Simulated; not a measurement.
# SrIn2O4: structure and electronic properties

This session takes SrIn2O4 and sets out to relax cell and atoms.

Program: an electronic-structure code. Level of theory: DFT PBEsol, scalar-relativistic, plane waves, PAW. These are calculated values, not measurements.

### 1 The starting structure

The structure is orthorhombic, space group Pnma (No. 62). The conventional cell has a = 9.809 Å, b = 3.265 Å, c = 11.449 Å, α = 90.00°, β = 90.00°, γ = 90.00°. Sr (site symmetry m) has 8 O at 2.53 to 2.74 Å in its first shell of neighbours. In (site symmetry m) is surrounded by 6 O at 2.18 to 2.25 Å. In (site symmetry m) has 6 O at 2.09 to 2.27 Å in its first shell of neighbours. O (site symmetry m) is surrounded by 3 In at 2.21 to 2.25 Å and 2 Sr at 2.61 Å. O (site symmetry m) has 3 In at 2.21 Å and 2 Sr at 2.55 Å in its first shell of neighbours. O (site symmetry m) is surrounded by 3 In at 2.12 to 2.18 Å and 2 Sr at 2.69 to 2.74 Å. Around O (site symmetry m) lie 3 In at 2.09 to 2.27 Å and 2 Sr at 2.53 Å.

As a file:

```cif
data_structure
_symmetry_space_group_name_H-M 'P 1'
_symmetry_Int_Tables_number 1
_cell_length_a 9.8090
_cell_length_b 3.2650
_cell_length_c 11.4490
_cell_angle_alpha 90.000
_cell_angle_beta 90.000
_cell_angle_gamma 90.000
_cell_volume 366.67
loop_
_atom_site_label
_atom_site_type_symbol
_atom_site_fract_x
_atom_site_fract_y
_atom_site_fract_z
_atom_site_occupancy
Sr1 Sr 0.75530 0.25000 0.34720 1
Sr2 Sr 0.24470 0.75000 0.65280 1
Sr3 Sr 0.25530 0.25000 0.15280 1
Sr4 Sr 0.74470 0.75000 0.84720 1
In1 In 0.41960 0.25000 0.89360 1
In2 In 0.58040 0.75000 0.10640 1
In3 In 0.91960 0.25000 0.60640 1
In4 In 0.08040 0.75000 0.39360 1
In5 In 0.42920 0.25000 0.38890 1
In6 In 0.57080 0.75000 0.61110 1
In7 In 0.92920 0.25000 0.11110 1
In8 In 0.07080 0.75000 0.88890 1
O1 O 0.20400 0.25000 0.82700 1
O2 O 0.79600 0.75000 0.17300 1
O3 O 0.70400 0.25000 0.67300 1
O4 O 0.29600 0.75000 0.32700 1
O5 O 0.12100 0.25000 0.51900 1
O6 O 0.87900 0.75000 0.48100 1
O7 O 0.62100 0.25000 0.98100 1
O8 O 0.37900 0.75000 0.01900 1
O9 O 0.52300 0.25000 0.22200 1
O10 O 0.47700 0.75000 0.77800 1
O11 O 0.02300 0.25000 0.27800 1
O12 O 0.97700 0.75000 0.72200 1
O13 O 0.41700 0.25000 0.57100 1
O14 O 0.58300 0.75000 0.42900 1
O15 O 0.91700 0.25000 0.92900 1
O16 O 0.08300 0.75000 0.07100 1
```

Source of the structure: the Crystallography Open Database.

### 2 Probe: one point at the start

input.yaml reads:

```yaml
crystal:
  lattice:
    - [9.809, 0.0, 0.0]
    - [0.0, 3.265, 0.0]
    - [0.0, 0.0, 11.449]
  atoms:
    - { symbol: Sr, position: [0.7553, 0.25, 0.3472] }
    - { symbol: Sr, position: [0.2447, 0.75, 0.6528] }
    - { symbol: Sr, position: [0.2553, 0.25, 0.1528] }
    - { symbol: Sr, position: [0.7447, 0.75, 0.8472] }
    - { symbol: In, position: [0.4196, 0.25, 0.8936] }
    - { symbol: In, position: [0.5804, 0.75, 0.1064] }
    - { symbol: In, position: [0.9196, 0.25, 0.6064] }
    - { symbol: In, position: [0.0804, 0.75, 0.3936] }
    - { symbol: In, position: [0.4292, 0.25, 0.3889] }
    - { symbol: In, position: [0.5708, 0.75, 0.6111] }
    - { symbol: In, position: [0.9292, 0.25, 0.1111] }
    - { symbol: In, position: [0.0708, 0.75, 0.8889] }
    - { symbol: O, position: [0.204, 0.25, 0.827] }
    - { symbol: O, position: [0.796, 0.75, 0.173] }
    - { symbol: O, position: [0.704, 0.25, 0.673] }
    - { symbol: O, position: [0.296, 0.75, 0.327] }
    - { symbol: O, position: [0.121, 0.25, 0.519] }
    - { symbol: O, position: [0.879, 0.75, 0.481] }
    - { symbol: O, position: [0.621, 0.25, 0.981] }
    - { symbol: O, position: [0.379, 0.75, 0.019] }
    - { symbol: O, position: [0.523, 0.25, 0.222] }
    - { symbol: O, position: [0.477, 0.75, 0.778] }
    - { symbol: O, position: [0.023, 0.25, 0.278] }
    - { symbol: O, position: [0.977, 0.75, 0.722] }
    - { symbol: O, position: [0.417, 0.25, 0.571] }
    - { symbol: O, position: [0.583, 0.75, 0.429] }
    - { symbol: O, position: [0.917, 0.25, 0.929] }
    - { symbol: O, position: [0.083, 0.75, 0.071] }
basis:
  ecutwfc: 420
kpoints:
  mp_grid: { grid: [2, 6, 2] }
hamiltonian:
  xc: pbesol
scf:
  occupations: { method: gaussian, width: 0.1 }
output:
  forces: true
  stress: true
  eigenvalues: true
```

Launch:

```sh
dft run input.yaml --threads 8 --pin off --max-ram 22528MiB --backend cpu --events-out ev --progress --plain --runs-dir out
```

Log, shortened:

```text
[...]
SCF converged after 7 iterations
Free energy (F): -67161.809259 eV
[...]
E sigma→0 (E₀):  -67161.809259 eV
Fermi energy:    10.326496 eV
[...]
--- Forces (eV/Å), atoms counted from 1 ---
  atom   1  Sr    -0.06663214    -0.00000000     0.07538242
  atom   2  Sr     0.06663214     0.00000000    -0.07538242
  atom   3  Sr    -0.06663214     0.00000000    -0.07538242
  atom   4  Sr     0.06663214     0.00000000     0.07538242
  atom   5  In    -0.17812073     0.00000000    -0.46005453
  atom   6  In     0.17812073     0.00000000     0.46005453
  atom   7  In    -0.17812073    -0.00000000     0.46005453
  atom   8  In     0.17812073     0.00000000    -0.46005453
[...]
--- Stress (GPa, compression-positive) ---
        0.558180       0.000000       0.000000
        0.000000       1.150228       0.000000
        0.000000       0.000000       2.468916
  P = ⅓ Tr σ = 1.3924 GPa (13.924 kbar)
--- Band table (eV; the first three rows and the last of 16) ---
[...]
```

It took 6 s on 8 threads of Oxide Virtual Turin-like (Zen 5), shared host; peak memory 2.5 GiB.

Read-out: pressure 1.4 GPa, largest force 0.73 eV/Å, gap on this mesh 2.00 eV. With stress or forces this large, a rough relaxation on a coarse mesh goes ahead of the careful one.

### 3 A loose first relaxation

Edit input.yaml of step 2 so:

```diff
@@ -46 +46,6 @@
   eigenvalues: true
+relax:
+  adjacent_minimum: "off"
+  f_tol: 0.05
+  max_steps: 80
+  cell: { stress_tol: 0.5 }
```

Launch:

```sh
dft run input.yaml --threads 8 --pin off --max-ram 22528MiB --backend cpu --events-out ev --progress --plain --runs-dir out
```

Log:

```text
Warning: RAYON_NUM_THREADS=8 ignored (pool sized by the plan → 8); use --threads N
Engine: dft, x86_64-unknown-linux-gnu
Pseudopotentials: kind: paw
Pseudopotential: Sr, paw, valence charge 10, recommended cutoff 420 eV (normal), Sr.paw
Pseudopotential: In, paw, valence charge 13, recommended cutoff 420 eV (normal), In.paw
Pseudopotential: O, paw, valence charge 6, recommended cutoff 420 eV (normal), O.paw
Functional definition: PBEsol
  exchange = pbesol_x
  correlation = pbesol_c
Crystal: 28 atoms, lattice volume = 366.670 Å³
Basis set: ecut = 420 eV, 7193 PW (Γ), exchange–correlation on 144×48×160 points (8 copies of the dense FFT grid, shifted against one another)
Bands: 148, of which v1, the nominal top of the filled ones, is band 120 counted from 1 (119 counted from 0)
Symmetry: 8 space group operations
Space group: Pnma (ITA 62), of the structure as read, at distance tolerance 7.2e-5 Å
k-points: 16 of 24
Non-local potential: Sr, projectors of the file, l = 0: 3, l = 1: 2, l = 2: 2
Non-local potential: In, projectors of the file, l = 0: 2, l = 1: 2, l = 2: 2, l = 3: 2
Non-local potential: O, projectors of the file, l = 0: 2, l = 1: 2, l = 2: 1
PAW form: soft (Blöchl's): semilocal exchange-correlation on the pseudo side does not see the compensation charge
PAW frozen core: Sr, regenerated for the run's functional, and the local potential with it (the file was generated under x = pbe(κ = 0.804, μ = 0.2195149727645171), c = pbe(β = 0.06672455060314922))
PAW frozen core: In, regenerated for the run's functional, and the local potential with it (the file was generated under x = pbe(κ = 0.804, μ = 0.2195149727645171), c = pbe(β = 0.06672455060314922))
PAW frozen core: O, regenerated for the run's functional, and the local potential with it (the file was generated under x = pbe(κ = 0.804, μ = 0.2195149727645171), c = pbe(β = 0.06672455060314922))
PAW one-centre angular grid: Sr, 110 points (default); XC on 64 Gauss nodes
PAW one-centre angular grid: In, 590 points (default); XC on 64 Gauss nodes
PAW one-centre angular grid: O, 110 points (default); XC on 64 Gauss nodes
Initial density: superposition of atomic densities (neutral atoms: chi_scale 0, normalization atom), corrected by the library's trained network
Initial wavefunctions: pseudopotential atomic-orbital guess
Functional: x = pbesol(κ = 0.804, μ = 0.12345679012345678), c = pbesol(β = 0.046)
SCF iter   1: F=—  HF=-67162.010766 eV  |F-HF|=—  |Δ(HF+E_count)|=         —  Δρ=1.56e-2  dr2=7.34e-1  ethr=1.77e-3  ⟨swp⟩=8.4  Hψ=11934  notcnv=0  defer=86
preconditioner: auto → Resta (q_TF=auto, 2.542 Å⁻¹)  ε∞=4.5  [insulator: Δε(μ)=1.870 eV  Ē_g=15.696 eV  σ=0.100 eV  W_gap=1.00  n_scr=104 (ndim 8)  ℏωp=29.5 eV  f_vac=0.003  D(μ)=0.00/eV (n_scr^D=0)  ε∞_Penn≈4.5]
SCF iter   2: F=—  HF=-67161.830130 eV  |F-HF|=—  |Δ(HF+E_count)|=   1.81e-1  Δρ=4.79e-3  dr2=8.67e-2  ethr=3.06e-4  ⟨swp⟩=2.0  Hψ=3480  notcnv=0  defer=302
SCF iter   3: F=—  HF=-67161.809187 eV  |F-HF|=—  |Δ(HF+E_count)|=   2.09e-2  Δρ=1.07e-3  dr2=2.43e-3  ethr=3.61e-5  ⟨swp⟩=2.0  Hψ=3189  notcnv=0  defer=302
SCF iter   4: F=—  HF=-67161.808972 eV  |F-HF|=—  |Δ(HF+E_count)|=   2.15e-4  Δρ=1.96e-4  dr2=1.84e-4  ethr=1.01e-6  ⟨swp⟩=2.7  Hψ=3936  notcnv=0  defer=302
SCF iter   5: F=—  HF=-67161.808945 eV  |F-HF|=—  |Δ(HF+E_count)|=   2.71e-5  Δρ=5.11e-5  dr2=1.39e-5  ethr=7.69e-8  ⟨swp⟩=2.0  Hψ=2785  notcnv=0  defer=302
SCF iter   6: F=—  HF=-67161.809259 eV  |F-HF|=—  |Δ(HF+E_count)|=   3.14e-4  Δρ=1.72e-5  dr2=9.30e-7  ethr=5.80e-9  ⟨swp⟩=2.2  Hψ=3669  notcnv=0  defer=308
SCF iter   7: F=-67161.809259 eV  HF=-67161.809259 eV  |F-HF|=2.43e-9  |Δ(HF+E_count)|=   8.15e-8  Δρ=4.03e-6  dr2=6.29e-8  ethr=4.17e-11  ⟨swp⟩=13.1  Hψ=13715  notcnv=0
SCF 1 converged in 7 iterations: F = -67161.809259 eV  dr2 = 6.29e-8
relax step   1: F+E_penalty+E_count = -67161.80925944 eV  Δ(F+E_penalty+E_count) = +0.000e0 eV  max|allowed force component| = 6.816e-1 eV/Å  Δτ_max = 0.0000 Å  P = +1.392 GPa  Ω = 366.670 Å³  (7 SCF iters, dr2 threshold 1.00e-7 eV, accepted)
[... 14 lines left out ...]
relax step   2: F+E_penalty+E_count = -67161.91879223 eV  Δ(F+E_penalty+E_count) = -1.095e-1 eV  max|allowed force component| = 1.551e-1 eV/Å  Δτ_max = 0.0593 Å  P = -0.313 GPa  Ω = 370.366 Å³  energy of the carried Pulay correction = -1.487e-2 eV  (6 SCF iters, dr2 threshold 2.80e-6 eV, accepted)
[... 12 lines left out ...]
relax step   3: F+E_penalty+E_count = -67161.96137428 eV  Δ(F+E_penalty+E_count) = -4.258e-2 eV  max|allowed force component| = 1.160e-1 eV/Å  Δτ_max = 0.0287 Å  P = -0.219 GPa  Ω = 370.060 Å³  energy of the carried Pulay correction = -1.364e-2 eV  (6 SCF iters, dr2 threshold 2.80e-6 eV, accepted)
[... 12 lines left out ...]
relax step   4: F+E_penalty+E_count = -67161.97486183 eV  Δ(F+E_penalty+E_count) = -1.349e-2 eV  max|allowed force component| = 4.965e-2 eV/Å  Δτ_max = 0.0234 Å  P = -0.005 GPa  Ω = 369.352 Å³  energy of the carried Pulay correction = -1.080e-2 eV  (6 SCF iters, dr2 threshold 1.01e-6 eV, accepted)
[... 14 lines left out ...]
relax step   5: F+E_penalty+E_count = -67161.98602476 eV  Δ(F+E_penalty+E_count) = -1.116e-2 eV  max|allowed force component| = 4.968e-2 eV/Å  Δτ_max = 0.0000 Å  P = +0.045 GPa  Ω = 369.352 Å³  stress off target by 1.31e-1 GPa  SCF on the basis re-selected at this cell (its energy is not comparable with the rows above)  (6 SCF iters)
basis re-selected at this cell: Δ(F+E_penalty+E_count) = -1.116e-2 eV, ΔP = +0.050 GPa vs the last step (what re-selecting the basis moved, of the pressure what is left beyond the Pulay correction that the steps carried, after the strain that the cell walked since its last selection, with what the two solves' SCF thresholds leave and, on support functions, any second-order correction that the steps lacked; it is no measure of the basis error at this ecutwfc). This SCF's stress stands 1.31e-1 GPa from its target on what of the cell is left free (relax.cell.stress_tol is 5.00e-1 GPa) and its largest allowed force component is 4.97e-2 eV/Å (relax.f_tol is 5.00e-2 eV/Å): within both
SCF converged after 6 iterations
Free energy (F): -67161.986025 eV
Harris-Foulkes:  -67161.986025 eV  (|F-HF|=0.00e0)
Internal energy: -67161.986025 eV  (E = F + TS)
E sigma→0 (E₀):  -67161.986025 eV
Fermi energy:    10.197771 eV
--- Per-component energies (eV) ---
  E_band       = -39.066652
  E_kinetic    = 5749.812204
  E_local      = -14978.935709  (includes V_loc(G=0)·N_el)
  E_nonlocal   = 4566.531351
  E_hartree    = 5395.844614
  E_xc         = -3558.421656
  E_vxc        = -2942.391118  (∫ρ·V_xc dr)
  E_paw        = -45731.194326  (= ΣΔE_a)
  E_vpaw       = -3225.811369  (= ΣTr[D̂ρ^β])
  E_aug_tail   = 0.038654  (compensation charges beyond the density's cutoff)
  E_ewald      = -18608.650373
  E_core_change = 2.989216  (= ΣΔE_core)
  E_smearing   = -0.000000  (= −TS)
  E_closure    = -0.000000  (closes the sum)
  Σ components = -67161.986025   (vs F -67161.986025, Δ=0.00e0)
--- Forces (eV/Å), atoms counted from 1 ---
  atom   1  Sr    -0.00656842     0.00000000     0.01432706
  atom   2  Sr     0.00656842     0.00000000    -0.01432706
  atom   3  Sr    -0.00656842     0.00000000    -0.01432706
  atom   4  Sr     0.00656842     0.00000000     0.01432706
  atom   5  In     0.04967530     0.00000000     0.04142584
  atom   6  In    -0.04967530     0.00000000    -0.04142584
  atom   7  In     0.04967530    -0.00000000    -0.04142584
  atom   8  In    -0.04967530    -0.00000000     0.04142584
  atom   9  In     0.00624873    -0.00000000    -0.00850797
  atom  10  In    -0.00624873     0.00000000     0.00850797
  atom  11  In     0.00624873     0.00000000     0.00850797
  atom  12  In    -0.00624873    -0.00000000    -0.00850797
  atom  13  O      0.01619183     0.00000000    -0.00866397
  atom  14  O     -0.01619183     0.00000000     0.00866397
  atom  15  O      0.01619183     0.00000000     0.00866397
  atom  16  O     -0.01619183     0.00000000    -0.00866397
  atom  17  O      0.01825309     0.00000000    -0.00754840
  atom  18  O     -0.01825309     0.00000000     0.00754840
  atom  19  O      0.01825309     0.00000000     0.00754840
  atom  20  O     -0.01825309     0.00000000    -0.00754840
  atom  21  O      0.04253241     0.00000000     0.01354737
  atom  22  O     -0.04253241     0.00000000    -0.01354737
  atom  23  O      0.04253241     0.00000000    -0.01354737
  atom  24  O     -0.04253241     0.00000000     0.01354737
  atom  25  O      0.00291232     0.00000000     0.01779288
  atom  26  O     -0.00291232     0.00000000    -0.01779288
  atom  27  O      0.00291232     0.00000000    -0.01779288
  atom  28  O     -0.00291232     0.00000000     0.01779288
  max |Σ_I F_I| component: 1.43e-17 eV/Å
--- Stress (GPa, compression-positive) ---
        0.131390       0.000000       0.000000
        0.000000      -0.015989       0.000000
        0.000000       0.000000       0.020618
  P = ⅓ Tr σ = 0.0453 GPa (0.453 kbar)
--- Band table (eV; the first three rows and the last of 16) ---
  k-point 0: bands = ["-22.8605", "-22.8600", "-22.8592", "-22.8591", "-8.0528", "-7.9217", "-7.8769", "-7.7238", "-7.7150", "-7.5990", "-7.3970", "-7.3967", "-7.3382", "-7.2140", "-7.1759", "-7.0581", "-6.9808", "-6.9280", "-6.9116", "-6.7809", "-4.7831", "-4.7476", "-4.6688", "-4.6650", "-4.5176", "-4.5132", "-4.4649", "-4.4638", "-4.4621", "-4.4603", "-4.4574", "-4.2968", "-3.1327", "-3.0807", "-3.0527", "-3.0396", "-3.0316", "-3.0286", "-2.9646", "-2.9368", "-2.9348", "-2.9221", "-2.9023", "-2.8784", "-2.8561", "-2.8526", "-2.8359", "-2.8285", "-2.7813", "-2.7726", "-2.7722", "-2.7287", "-2.7284", "-2.7281", "-2.7017", "-2.6986", "-2.6757", "-2.6735", "-2.6443", "-2.5967", "-2.5838", "-2.5776", "-2.5609", "-2.5585", "-2.4716", "-2.4661", "-2.4643", "-2.2889", "-2.2384", "-2.0919", "-1.9556", "-1.6912", "3.8966", "4.4177", "4.4875", "5.0854", "5.1469", "5.3378", "5.4672", "5.5944", "5.9169", "6.0582", "6.9308", "6.9450", "7.0338", "7.0610", "7.2076", "7.2522", "7.2545", "7.3537", "7.4052", "7.5456", "7.5496", "7.6369", "7.7210", "7.8324", "7.8336", "7.8607", "8.1735", "8.2710", "8.3403", "8.3431", "8.4890", "8.4909", "8.5327", "8.5578", "8.6653", "8.7301", "8.7710", "8.7871", "8.8698", "8.9238", "8.9581", "8.9922", "9.0094", "9.0241", "9.0285", "9.1161", "9.1440", "9.1856", "11.1750", "13.0926", "13.3716", "13.7175", "14.0155", "14.2909", "14.5476", "14.6437", "14.8393", "14.8880", "14.9594", "14.9954", "15.5324", "15.8455", "15.8852", "15.9873", "16.2034", "16.2736", "16.5158", "16.5699", "17.3130", "17.8499", "18.0239", "18.1570", "18.1793", "19.0021", "19.0727", "19.1637"]
[... 3 lines left out ...]
--- Relaxed structure (4 steps of the walk, 4 accepted, 1 SCFs on fresh bases) ---
  F+E_penalty+E_count = -67161.98602476 eV   max|allowed force component| = 4.968e-2 eV/Å   (the final SCF, on the basis selected at the relaxed cell)
  cell:  # Å, volume = 369.3515 Å³
    - [9.80019108313442, 0.0, 0.0]
    - [0.0, 3.2761264071857097, 0.0]
    - [0.0, 0.0, 11.503889674710672]
  atoms:
    - { symbol: Sr, position: [0.7563030933909494, 0.25, 0.34729255863619324] }
    - { symbol: Sr, position: [0.24369690660905063, 0.75, 0.6527074413638069] }
    - { symbol: Sr, position: [0.25630309339094937, 0.25, 0.1527074413638068] }
    - { symbol: Sr, position: [0.7436969066090506, 0.75, 0.8472925586361932] }
    - { symbol: In, position: [0.4185114237223068, 0.25, 0.893603973579571] }
    - { symbol: In, position: [0.5814885762776932, 0.75, 0.10639602642042907] }
    - { symbol: In, position: [0.9185114237223068, 0.25, 0.6063960264204292] }
    - { symbol: In, position: [0.08148857627769317, 0.75, 0.3936039735795709] }
    - { symbol: In, position: [0.4299694971081898, 0.25, 0.38899515106240484] }
    - { symbol: In, position: [0.5700305028918102, 0.75, 0.6110048489375952] }
    - { symbol: In, position: [0.92996949710819, 0.25, 0.11100484893759531] }
    - { symbol: In, position: [0.0700305028918102, 0.75, 0.8889951510624049] }
    - { symbol: O, position: [0.20657156024982384, 0.25, 0.8315989336288744] }
    - { symbol: O, position: [0.7934284397501762, 0.75, 0.1684010663711259] }
    - { symbol: O, position: [0.7065715602498238, 0.25, 0.668401066371126] }
    - { symbol: O, position: [0.29342843975017613, 0.75, 0.3315989336288741] }
    - { symbol: O, position: [0.12185149383867067, 0.25, 0.5215093551504496] }
    - { symbol: O, position: [0.8781485061613294, 0.75, 0.4784906448495505] }
    - { symbol: O, position: [0.6218514938386708, 0.25, 0.9784906448495504] }
    - { symbol: O, position: [0.37814850616132933, 0.75, 0.021509355150449536] }
    - { symbol: O, position: [0.5217337998156758, 0.25, 0.21711425001218823] }
    - { symbol: O, position: [0.47826620018432425, 0.75, 0.7828857499878118] }
    - { symbol: O, position: [0.021733799815675706, 0.25, 0.2828857499878119] }
    - { symbol: O, position: [0.9782662001843244, 0.75, 0.7171142500121883] }
    - { symbol: O, position: [0.4184141040251619, 0.25, 0.5748827224016525] }
    - { symbol: O, position: [0.5815858959748381, 0.75, 0.4251172775983476] }
    - { symbol: O, position: [0.9184141040251618, 0.25, 0.9251172775983477] }
    - { symbol: O, position: [0.08158589597483815, 0.75, 0.07488272240165245] }
```

It took 36 s on 8 threads of Oxide Virtual Turin-like (Zen 5), shared host; peak memory 2.6 GiB.

Relaxation path:

| step | energy from step 1 (eV/cell) | largest force component (eV/Å) | pressure (GPa) | volume (Å³) |
| --- | --- | --- | --- | --- |
| 1 | 0.0000 | 0.6816 | 1.39 | 366.67 |
| 2 | -0.1095 | 0.1551 | -0.31 | 370.37 |
| 3 | -0.1521 | 0.1160 | -0.22 | 370.06 |
| 4 | -0.1656 | 0.0497 | 0.00 | 369.35 |
| 5 | -0.1768 | 0.0497 | 0.05 | 369.35 |

Step 1 is the start. Step 5 repeats the geometry before it on a plane-wave basis chosen anew for that cell, so its energy need not be comparable with the rows above.

|  | before | after | change |
| --- | --- | --- | --- |
| a (Å) | 9.809 | 9.800 | -0.1 % |
| b (Å) | 3.265 | 3.276 | +0.3 % |
| c (Å) | 11.449 | 11.504 | +0.5 % |
| volume (Å³/atom) | 13.10 | 13.19 | +0.7 % |
| shortest distance (Å) | 2.088 | 2.141 | +2.5 % |
| space group (0.01 Å) | Pnma | Pnma | same |

The run keeps the 8 symmetry operations of the start, so it could not have lowered the symmetry.

(Part 1 of 2 ends here.)
